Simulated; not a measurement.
**GeH3S (doublet): r2SCAN, PBE0 over a scan of the distance Ge1–S2, cc-pVDZ**

How well do these functionals follow the top wave-function level for GeH3S (doublet) over a scan of the distance Ge1–S2?

The runs use an electronic-structure code, Gaussian basis; cc-pVDZ, all electrons in the functionals.

Plan: r2SCAN, PBE0, at 1.739 Å; 1.989 Å; 2.221 Å; 2.460 Å; 2.685 Å; 3.016 Å; 3.561 Å; 4.171 Å; 4.797 Å; 6.031 Å; 7.704 Å.

17 further runs of the same task are left out: 2 for a mislabelled method, 11 that didn't finish, 4 set aside as unsound or not needed.

## 1. What is computed

The geometry derives from a PBE0/def2-TZVP stationary point (not a proven minimum). One bond is set to the value named and the two fragments are kept rigid. No spin-orbit coupling is included. The filled d shell of Ge may be among the frozen orbitals whatever the setting's name suggests; the logs give the count.

5 atoms, charge 0, spin multiplicity 2.

Atoms are counted from 1 here; the program's logs count them from 0.

Bond lengths: Ge1–S2 2.221 Å, Ge1–H3 1.550 Å, Ge1–H4 1.545 Å, S2–H5 1.343 Å. Angles: S2–Ge1–H3 109.5°, S2–Ge1–H4 104.7°, H3–Ge1–H4 110.8°, Ge1–S2–H5 94.4°.

Geometry (Å):

```xyz
5
charge 0, multiplicity 2
Ge    0.03700    0.01783    0.67322
S    -0.04561   -0.07477   -1.54417
H    -0.84376    1.19073    1.17456
H    -0.53641   -1.33823    1.14313
H     0.16452    1.24112   -1.71128
```

No dispersion term is added.

The geometry shown and the zero of energy belong to the point 2.221 Å. The yardstick, UCCSDT(Q), and other wave-function levels (R restricted, U unrestricted, valence and pair active spaces) come from earlier runs.

## 2. r2SCAN, 1.739 Å

The input, in.yaml:

```yaml
crystal:
  periodic: [false, false, false]
  atoms:
    - {symbol: Ge, position_ang: [0.031498, 0.011664, 0.525518]}
    - {symbol: S, position_ang: [-0.033187, -0.060851, -1.210765]}
    - {symbol: H, position_ang: [-0.849263, 1.184561, 1.026862]}
    - {symbol: H, position_ang: [-0.541913, -1.344402, 0.995427]}
    - {symbol: H, position_ang: [0.176937, 1.255041, -1.377874]}
basis:
  gaussian: {orbitals: cc-pVDZ}
magnetization: {spin_polarized: true, initial_magnetization: 1}
hamiltonian: {xc: {name: r2SCAN}}
```

Run with:

```bash
$ dft run in.yaml --threads 1 --pin off --events-out ev --progress --plain --max-ram 2393MiB
```

Log, shortened:

```text
Functional definition: r2SCAN
  name "r2SCAN"
  cite "Furness, Kaplan, Ning, Perdew & Sun, J. Phys. Chem. Lett. 11, 8208 (2020) doi:10.1021/acs.jpclett.0c02405"
  cite "Furness, Kaplan, Ning, Perdew & Sun, J. Phys. Chem. Lett. 11, 9248 (2020) doi:10.1021/acs.jpclett.0c03077"
  parent r2scan
[...]
652 factors; integrals over basis functions are off by at most 1.4e-3 eV
[...]
mean field -67396.40015968 eV, -2476.7720229475 hartree, gradient 5.2e-5 eV, S^2 0.752645; 0 other end points of the search recorded, 0 dependent functions left out
reference -67396.40016902 eV, -2476.7720232905 hartree; 26, 25 occupied and 34, 35 virtual orbitals, 652 factors
Total energy: -67396.40016902 eV, -2476.7720232905 hartree
```

It took 6 s on 1 thread of Arm Neoverse V1, shared host.

From the report: ⟨S²⟩ of the determinant 0.753 (pure doublet: 0.75).

## 3. r2SCAN, 1.989 Å

The input, in.yaml:

```yaml
crystal:
  periodic: [false, false, false]
  atoms:
    - {symbol: Ge, position_ang: [0.034353, 0.014865, 0.602149]}
    - {symbol: S, position_ang: [-0.039632, -0.068075, -1.383744]}
    - {symbol: H, position_ang: [-0.846408, 1.187762, 1.103493]}
    - {symbol: H, position_ang: [-0.539058, -1.341201, 1.072058]}
    - {symbol: H, position_ang: [0.170492, 1.247817, -1.550853]}
basis:
  gaussian: {orbitals: cc-pVDZ}
magnetization: {spin_polarized: true, initial_magnetization: 1}
hamiltonian: {xc: {name: r2SCAN}}
output: {forces: true}
```

Same command.

Log:

```text
Functional definition: r2SCAN
  name "r2SCAN"
  cite "Furness, Kaplan, Ning, Perdew & Sun, J. Phys. Chem. Lett. 11, 8208 (2020) doi:10.1021/acs.jpclett.0c02405"
  cite "Furness, Kaplan, Ning, Perdew & Sun, J. Phys. Chem. Lett. 11, 9248 (2020) doi:10.1021/acs.jpclett.0c03077"
  parent r2scan
  parameter k0 = 0.174
  parameter k1 = 0.065
  parameter a1 = 4.9479
  exchange = r2scan_x(k0 = k0, k1 = k1, a1 = a1)
  correlation = r2scan_c
651 factors; integrals over basis functions are off by at most 9.0e-4 eV
mean field evaluation 1: about -67398.9120 eV, gradient 9.1e0 eV
mean field evaluation 2: about -67399.2033 eV, gradient 6.7e0 eV
mean field evaluation 4: about -67399.4692 eV, gradient 4.6e-1 eV
mean field evaluation 8: about -67399.4694 eV, gradient 1.7e-2 eV
mean field evaluation 16: about -67399.4694 eV, gradient 5.1e-5 eV
mean field -67399.46941049 eV, -2476.8848158342 hartree, gradient 5.1e-5 eV, S^2 0.752595; 0 other end points of the search recorded, 0 dependent functions left out
the calculation of the forces begins
reference -67399.46941989 eV, -2476.8848161797 hartree; 26, 25 occupied and 34, 35 virtual orbitals, 651 factors
Total energy: -67399.46941989 eV, -2476.8848161797 hartree
Atom 0 at     0.034353     0.014865     0.602149 Å, force     0.176700     0.140113     5.562281 eV/Å
Atom 1 at    -0.039632    -0.068075    -1.383744 Å, force    -0.196932    -0.481755    -5.567981 eV/Å
Atom 2 at    -0.846408     1.187762     1.103493 Å, force    -0.040301     0.021151     0.136785 eV/Å
Atom 3 at    -0.539058    -1.341201     1.072058 Å, force    -0.008990    -0.008920     0.079844 eV/Å
Atom 4 at     0.170492     1.247817    -1.550853 Å, force     0.069523     0.329411    -0.210929 eV/Å
Dipole moment:     0.020959     0.195021    -0.039533 e Å
```

Run time: 7 s. Hardware: 1 thread of Arm Neoverse V1, shared host.

From the report: ⟨S²⟩ of the determinant 0.753 (pure doublet: 0.75).

## 4. r2SCAN, 2.221 Å

The input, in.yaml:

```yaml
crystal:
  periodic: [false, false, false]
  atoms:
    - {symbol: Ge, position_ang: [0.037001, 0.017833, 0.673218]}
    - {symbol: S, position_ang: [-0.045608, -0.074775, -1.544169]}
    - {symbol: H, position_ang: [-0.843760, 1.190730, 1.174562]}
    - {symbol: H, position_ang: [-0.536410, -1.338233, 1.143127]}
    - {symbol: H, position_ang: [0.164516, 1.241117, -1.711278]}
basis:
  gaussian: {orbitals: cc-pVDZ}
magnetization: {spin_polarized: true, initial_magnetization: 1}
hamiltonian: {xc: {name: r2SCAN}}
```

Same command.

Log, shortened:

```text
Functional definition: r2SCAN
  name "r2SCAN"
  cite "Furness, Kaplan, Ning, Perdew & Sun, J. Phys. Chem. Lett. 11, 8208 (2020) doi:10.1021/acs.jpclett.0c02405"
  cite "Furness, Kaplan, Ning, Perdew & Sun, J. Phys. Chem. Lett. 11, 9248 (2020) doi:10.1021/acs.jpclett.0c03077"
  parent r2scan
[...]
651 factors; integrals over basis functions are off by at most 9.4e-4 eV
[...]
mean field -67400.06797247 eV, -2476.9068125814 hartree, gradient 1.5e-5 eV, S^2 0.752814; 0 other end points of the search recorded, 0 dependent functions left out
reference -67400.06798196 eV, -2476.9068129301 hartree; 26, 25 occupied and 34, 35 virtual orbitals, 651 factors
Total energy: -67400.06798196 eV, -2476.9068129301 hartree
```

It took 6 s on 1 thread of Arm Neoverse V1, shared host.

From the report: ⟨S²⟩ of the determinant 0.753 (pure doublet: 0.75).

## 5. r2SCAN, 2.460 Å

The input, in.yaml:

```yaml
crystal:
  periodic: [false, false, false]
  atoms:
    - {symbol: Ge, position_ang: [0.039732, 0.020894, 0.746521]}
    - {symbol: S, position_ang: [-0.051773, -0.081686, -1.709636]}
    - {symbol: H, position_ang: [-0.841029, 1.193791, 1.247865]}
    - {symbol: H, position_ang: [-0.533679, -1.335172, 1.216430]}
    - {symbol: H, position_ang: [0.158351, 1.234206, -1.876745]}
basis:
  gaussian: {orbitals: cc-pVDZ}
magnetization: {spin_polarized: true, initial_magnetization: 1}
hamiltonian: {xc: {name: r2SCAN}}
output: {forces: true}
```

Same command.

Log:

```text
Functional definition: r2SCAN
  name "r2SCAN"
  cite "Furness, Kaplan, Ning, Perdew & Sun, J. Phys. Chem. Lett. 11, 8208 (2020) doi:10.1021/acs.jpclett.0c02405"
  cite "Furness, Kaplan, Ning, Perdew & Sun, J. Phys. Chem. Lett. 11, 9248 (2020) doi:10.1021/acs.jpclett.0c03077"
  parent r2scan
  parameter k0 = 0.174
  parameter k1 = 0.065
  parameter a1 = 4.9479
  exchange = r2scan_x(k0 = k0, k1 = k1, a1 = a1)
  correlation = r2scan_c
651 factors; integrals over basis functions are off by at most 9.6e-4 eV
mean field evaluation 1: about -67399.1884 eV, gradient 1.0e1 eV
mean field evaluation 2: about -67397.6160 eV, gradient 1.7e1 eV
mean field evaluation 4: about -67399.8272 eV, gradient 5.4e-1 eV
mean field evaluation 8: about -67399.8273 eV, gradient 2.3e-2 eV
mean field evaluation 16: about -67399.8273 eV, gradient 3.9e-5 eV
mean field -67399.82728966 eV, -2476.8979676512 hartree, gradient 1.3e-5 eV, S^2 0.753659; 0 other end points of the search recorded, 0 dependent functions left out
the calculation of the forces begins
reference -67399.82729929 eV, -2476.8979680052 hartree; 26, 25 occupied and 34, 35 virtual orbitals, 651 factors
Total energy: -67399.82729929 eV, -2476.8979680052 hartree
Atom 0 at     0.039732     0.020894     0.746521 Å, force     0.137667    -0.010436    -1.760762 eV/Å
Atom 1 at    -0.051773    -0.081686    -1.709636 Å, force    -0.052469    -0.375687     1.831172 eV/Å
Atom 2 at    -0.841029     1.193791     1.247865 Å, force    -0.072507     0.032062    -0.053655 eV/Å
Atom 3 at    -0.533679    -1.335172     1.216430 Å, force    -0.067917    -0.045243    -0.054948 eV/Å
Atom 4 at     0.158351     1.234206    -1.876745 Å, force     0.055227     0.399305     0.038193 eV/Å
Dipole moment:     0.019147     0.195762     0.289096 e Å
```

Run time: 6.5 s. Hardware: 1 thread of Arm Neoverse V1, shared host.

From the report: ⟨S²⟩ of the determinant 0.754 (pure doublet: 0.75).

From 2.221 Å: +0.241 eV.

## 6. r2SCAN, 2.685 Å

The input, in.yaml:

```yaml
crystal:
  periodic: [false, false, false]
  atoms:
    - {symbol: Ge, position_ang: [0.042301, 0.023775, 0.815488]}
    - {symbol: S, position_ang: [-0.057573, -0.088188, -1.865317]}
    - {symbol: H, position_ang: [-0.838460, 1.196672, 1.316832]}
    - {symbol: H, position_ang: [-0.531110, -1.332291, 1.285397]}
    - {symbol: H, position_ang: [0.152551, 1.227704, -2.032426]}
basis:
  gaussian: {orbitals: cc-pVDZ}
magnetization: {spin_polarized: true, initial_magnetization: 1}
hamiltonian: {xc: {name: r2SCAN}}
output: {forces: true}
```

Same command.

Log:

```text
Functional definition: r2SCAN
  name "r2SCAN"
  cite "Furness, Kaplan, Ning, Perdew & Sun, J. Phys. Chem. Lett. 11, 8208 (2020) doi:10.1021/acs.jpclett.0c02405"
  cite "Furness, Kaplan, Ning, Perdew & Sun, J. Phys. Chem. Lett. 11, 9248 (2020) doi:10.1021/acs.jpclett.0c03077"
  parent r2scan
  parameter k0 = 0.174
  parameter k1 = 0.065
  parameter a1 = 4.9479
  exchange = r2scan_x(k0 = k0, k1 = k1, a1 = a1)
  correlation = r2scan_c
651 factors; integrals over basis functions are off by at most 9.7e-4 eV
mean field evaluation 1: about -67398.3917 eV, gradient 1.2e1 eV
mean field evaluation 2: about -67389.7532 eV, gradient 3.2e1 eV
mean field evaluation 4: about -67399.3214 eV, gradient 9.0e-1 eV
mean field evaluation 8: about -67399.3289 eV, gradient 4.6e-2 eV
mean field evaluation 16: about -67399.3289 eV, gradient 6.3e-5 eV
mean field -67399.32891661 eV, -2476.8796527796 hartree, gradient 6.3e-5 eV, S^2 0.755950; 1 other end points of the search recorded, 0 dependent functions left out
the calculation of the forces begins
reference -67399.32892642 eV, -2476.8796531401 hartree; 26, 25 occupied and 34, 35 virtual orbitals, 651 factors
Total energy: -67399.32892642 eV, -2476.8796531401 hartree
Atom 0 at     0.042301     0.023775     0.815488 Å, force     0.214127     0.000099    -2.317250 eV/Å
Atom 1 at    -0.057573    -0.088188    -1.865317 Å, force    -0.046066    -0.391575     2.350719 eV/Å
Atom 2 at    -0.838460     1.196672     1.316832 Å, force    -0.113879     0.040519    -0.054683 eV/Å
Atom 3 at    -0.531110    -1.332291     1.285397 Å, force    -0.112270    -0.075557    -0.047524 eV/Å
Atom 4 at     0.152551     1.227704    -2.032426 Å, force     0.058088     0.426514     0.068738 eV/Å
Dipole moment:     0.017664     0.196111     0.421092 e Å
```

Wall time 7.5 s (1 thread of Arm Neoverse V1, shared host).

From the report: ⟨S²⟩ of the determinant 0.756 (pure doublet: 0.75).

From 2.221 Å: +0.739 eV.

## 7. r2SCAN, 3.016 Å

The input, in.yaml:

```yaml
crystal:
  periodic: [false, false, false]
  atoms:
    - {symbol: Ge, position_ang: [0.046081, 0.028012, 0.916947]}
    - {symbol: S, position_ang: [-0.066105, -0.097753, -2.094341]}
    - {symbol: H, position_ang: [-0.834680, 1.200909, 1.418291]}
    - {symbol: H, position_ang: [-0.527330, -1.328054, 1.386856]}
    - {symbol: H, position_ang: [0.144019, 1.218139, -2.261450]}
basis:
  gaussian: {orbitals: cc-pVDZ}
magnetization: {spin_polarized: true, initial_magnetization: 1}
hamiltonian: {xc: {name: r2SCAN}}
```

The command is unchanged.

Log, shortened:

```text
Functional definition: r2SCAN
  name "r2SCAN"
  cite "Furness, Kaplan, Ning, Perdew & Sun, J. Phys. Chem. Lett. 11, 8208 (2020) doi:10.1021/acs.jpclett.0c02405"
  cite "Furness, Kaplan, Ning, Perdew & Sun, J. Phys. Chem. Lett. 11, 9248 (2020) doi:10.1021/acs.jpclett.0c03077"
  parent r2scan
[...]
651 factors; integrals over basis functions are off by at most 9.9e-4 eV
[...]
mean field -67398.54174919 eV, -2476.8507249103 hartree, gradient 7.4e-5 eV, S^2 0.769823; 3 other end points of the search recorded, 0 dependent functions left out
reference -67398.54175926 eV, -2476.8507252805 hartree; 26, 25 occupied and 34, 35 virtual orbitals, 651 factors
Total energy: -67398.54175926 eV, -2476.8507252805 hartree
```

Run time: 7.5 s. Hardware: 1 thread of Arm Neoverse V1, shared host.

From the report: ⟨S²⟩ of the determinant 0.770 (pure doublet: 0.75).

From 2.221 Å: +1.526 eV.

## 8. r2SCAN, 3.561 Å

The input, in.yaml:

```yaml
crystal:
  periodic: [false, false, false]
  atoms:
    - {symbol: Ge, position_ang: [0.052305, 0.034989, 1.084001]}
    - {symbol: S, position_ang: [-0.080154, -0.113502, -2.471435]}
    - {symbol: H, position_ang: [-0.828456, 1.207886, 1.585345]}
    - {symbol: H, position_ang: [-0.521106, -1.321077, 1.553910]}
    - {symbol: H, position_ang: [0.129970, 1.202390, -2.638544]}
basis:
  gaussian: {orbitals: cc-pVDZ}
magnetization: {spin_polarized: true, initial_magnetization: 1}
hamiltonian: {xc: {name: r2SCAN}}
```

Launched as before.

Log, shortened:

```text
Functional definition: r2SCAN
  name "r2SCAN"
  cite "Furness, Kaplan, Ning, Perdew & Sun, J. Phys. Chem. Lett. 11, 8208 (2020) doi:10.1021/acs.jpclett.0c02405"
  cite "Furness, Kaplan, Ning, Perdew & Sun, J. Phys. Chem. Lett. 11, 9248 (2020) doi:10.1021/acs.jpclett.0c03077"
  parent r2scan
[...]
652 factors; integrals over basis functions are off by at most 1.0e-3 eV
[...]
mean field -67397.64314052 eV, -2476.8177016509 hartree, gradient 1.4e-5 eV, S^2 0.884948; 6 other end points of the search recorded, 0 dependent functions left out
reference -67397.64315111 eV, -2476.8177020400 hartree; 26, 25 occupied and 34, 35 virtual orbitals, 652 factors
Total energy: -67397.64315111 eV, -2476.8177020400 hartree
```

It took 10 s on 1 thread of Arm Neoverse V1, shared host.

From the report: ⟨S²⟩ of the determinant 0.885 (pure doublet: 0.75).

From 2.221 Å: +2.425 eV.

## 9. r2SCAN, 4.171 Å

The input, in.yaml:

```yaml
crystal:
  periodic: [false, false, false]
  atoms:
    - {symbol: Ge, position_ang: [0.059270, 0.042798, 1.270980]}
    - {symbol: S, position_ang: [-0.095878, -0.131129, -2.893503]}
    - {symbol: H, position_ang: [-0.821491, 1.215695, 1.772324]}
    - {symbol: H, position_ang: [-0.514141, -1.313268, 1.740889]}
    - {symbol: H, position_ang: [0.114246, 1.184763, -3.060612]}
basis:
  gaussian: {orbitals: cc-pVDZ}
magnetization: {spin_polarized: true, initial_magnetization: 1}
hamiltonian: {xc: {name: r2SCAN}}
output: {forces: true}
```

The command is unchanged.

Log:

```text
Functional definition: r2SCAN
  name "r2SCAN"
  cite "Furness, Kaplan, Ning, Perdew & Sun, J. Phys. Chem. Lett. 11, 8208 (2020) doi:10.1021/acs.jpclett.0c02405"
  cite "Furness, Kaplan, Ning, Perdew & Sun, J. Phys. Chem. Lett. 11, 9248 (2020) doi:10.1021/acs.jpclett.0c03077"
  parent r2scan
  parameter k0 = 0.174
  parameter k1 = 0.065
  parameter a1 = 4.9479
  exchange = r2scan_x(k0 = k0, k1 = k1, a1 = a1)
  correlation = r2scan_c
653 factors; integrals over basis functions are off by at most 1.0e-3 eV
mean field evaluation 1: about -67391.9381 eV, gradient 2.0e1 eV
mean field evaluation 2: about -67310.1234 eV, gradient 6.1e1 eV
mean field evaluation 4: about -67365.3290 eV, gradient 3.7e1 eV
mean field evaluation 8: about -67395.0907 eV, gradient 8.9e0 eV
mean field evaluation 16: about -67397.2575 eV, gradient 1.2e-3 eV
mean field evaluation 32: about -67397.2514 eV, gradient 3.4e-1 eV
mean field -67397.25751959 eV, -2476.8035303431 hartree, gradient 1.8e-7 eV, S^2 0.986959; 6 other end points of the search recorded, 0 dependent functions left out
the calculation of the forces begins
reference -67397.25753070 eV, -2476.8035307514 hartree; 26, 25 occupied and 34, 35 virtual orbitals, 653 factors
Total energy: -67397.25753070 eV, -2476.8035307514 hartree
Atom 0 at     0.059270     0.042798     1.270980 Å, force     1.231092     0.199681    -1.159224 eV/Å
Atom 1 at    -0.095878    -0.131129    -2.893503 Å, force    -0.064303    -0.414056     0.370761 eV/Å
Atom 2 at    -0.821491     1.215695     1.772324 Å, force    -0.613672    -0.059519     0.399155 eV/Å
Atom 3 at    -0.514141    -1.313268     1.740889 Å, force    -0.626651    -0.148706     0.422003 eV/Å
Atom 4 at     0.114246     1.184763    -3.060612 Å, force     0.073535     0.422599    -0.032695 eV/Å
Dipole moment:    -0.037525     0.197695     0.361324 e Å
```

Run time: 18 s. Hardware: 1 thread of Arm Neoverse V1, shared host.

From the report: ⟨S²⟩ of the determinant 0.987 (pure doublet: 0.75).

From 2.221 Å: +2.810 eV.

## 10. r2SCAN, 4.797 Å

The input, in.yaml:

```yaml
crystal:
  periodic: [false, false, false]
  atoms:
    - {symbol: Ge, position_ang: [0.066419, 0.050812, 1.462863]}
    - {symbol: S, position_ang: [-0.112014, -0.149219, -3.326642]}
    - {symbol: H, position_ang: [-0.814342, 1.223709, 1.964207]}
    - {symbol: H, position_ang: [-0.506992, -1.305254, 1.932772]}
    - {symbol: H, position_ang: [0.098110, 1.166673, -3.493751]}
basis:
  gaussian: {orbitals: cc-pVDZ}
magnetization: {spin_polarized: true, initial_magnetization: 1}
hamiltonian: {xc: {name: r2SCAN}}
```

The command is unchanged.

Log, shortened:

```text
Functional definition: r2SCAN
  name "r2SCAN"
  cite "Furness, Kaplan, Ning, Perdew & Sun, J. Phys. Chem. Lett. 11, 8208 (2020) doi:10.1021/acs.jpclett.0c02405"
  cite "Furness, Kaplan, Ning, Perdew & Sun, J. Phys. Chem. Lett. 11, 9248 (2020) doi:10.1021/acs.jpclett.0c03077"
  parent r2scan
[...]
653 factors; integrals over basis functions are off by at most 1.0e-3 eV
[...]
mean field -67397.13229832 eV, -2476.7989285461 hartree, gradient 9.4e-6 eV, S^2 1.018138; 7 other end points of the search recorded, 0 dependent functions left out
reference -67397.13230991 eV, -2476.7989289723 hartree; 26, 25 occupied and 34, 35 virtual orbitals, 653 factors
Total energy: -67397.13230991 eV, -2476.7989289723 hartree
```

It took 44 s on 1 thread of Arm Neoverse V1, shared host.

From the report: ⟨S²⟩ of the determinant 1.018 (pure doublet: 0.75).

From 2.221 Å: +2.936 eV.

## 11. r2SCAN, 6.031 Å

The input, in.yaml:

```yaml
crystal:
  periodic: [false, false, false]
  atoms:
    - {symbol: Ge, position_ang: [0.338543, -0.125949, 2.247802]}
    - {symbol: S, position_ang: [0.114209, -0.377437, -3.773775]}
    - {symbol: H, position_ang: [-0.542218, 1.046948, 2.749146]}
    - {symbol: H, position_ang: [-0.234868, -1.482015, 2.717711]}
    - {symbol: H, position_ang: [0.324333, 0.938455, -3.940884]}
basis:
  gaussian: {orbitals: cc-pVDZ}
magnetization: {spin_polarized: true, initial_magnetization: 1}
hamiltonian: {xc: {name: r2SCAN}}
output: {forces: true}
```

The command is unchanged.

Log:

```text
Functional definition: r2SCAN
  name "r2SCAN"
  cite "Furness, Kaplan, Ning, Perdew & Sun, J. Phys. Chem. Lett. 11, 8208 (2020) doi:10.1021/acs.jpclett.0c02405"
  cite "Furness, Kaplan, Ning, Perdew & Sun, J. Phys. Chem. Lett. 11, 9248 (2020) doi:10.1021/acs.jpclett.0c03077"
  parent r2scan
  parameter k0 = 0.174
  parameter k1 = 0.065
  parameter a1 = 4.9479
  exchange = r2scan_x(k0 = k0, k1 = k1, a1 = a1)
  correlation = r2scan_c
651 factors; integrals over basis functions are off by at most 1.0e-3 eV
mean field evaluation 1: about -67389.6570 eV, gradient 2.0e1 eV
mean field evaluation 2: about -67165.3804 eV, gradient 7.5e1 eV
mean field evaluation 4: about -67391.3029 eV, gradient 1.3e1 eV
mean field evaluation 8: about -67391.3010 eV, gradient 1.3e1 eV
mean field evaluation 16: about -67397.0818 eV, gradient 3.7e-2 eV
mean field evaluation 32: about -67392.9810 eV, gradient 6.5e0 eV
mean field evaluation 64: about -67397.0833 eV, gradient 1.9e-3 eV
mean field evaluation 96: about -67396.5295 eV, gradient 1.7e-2 eV
mean field -67397.08389294 eV, -2476.7971496812 hartree, gradient 8.5e-6 eV, S^2 1.042760; 8 other end points of the search recorded, 0 dependent functions left out
the calculation of the forces begins
reference -67397.08390566 eV, -2476.7971501489 hartree; 26, 25 occupied and 34, 35 virtual orbitals, 651 factors
Total energy: -67397.08390566 eV, -2476.7971501489 hartree
Atom 0 at     0.338543    -0.125949     2.247802 Å, force     1.468384     0.246264    -0.989538 eV/Å
Atom 1 at     0.114209    -0.377437    -3.773775 Å, force    -0.071150    -0.431907     0.062444 eV/Å
Atom 2 at    -0.542218     1.046948     2.749146 Å, force    -0.722516    -0.081465     0.479282 eV/Å
Atom 3 at    -0.234868    -1.482015     2.717711 Å, force    -0.745622    -0.164865     0.501553 eV/Å
Atom 4 at     0.324333     0.938455    -3.940884 Å, force     0.070904     0.431973    -0.053741 eV/Å
Dipole moment:    -0.052013     0.196048     0.038175 e Å
```

It took 69 s on 1 thread of Arm Neoverse V1, shared host.

From the report: ⟨S²⟩ of the determinant 1.043 (pure doublet: 0.75).

From 2.221 Å: +2.984 eV.

(Continued in part 2 of 3.)
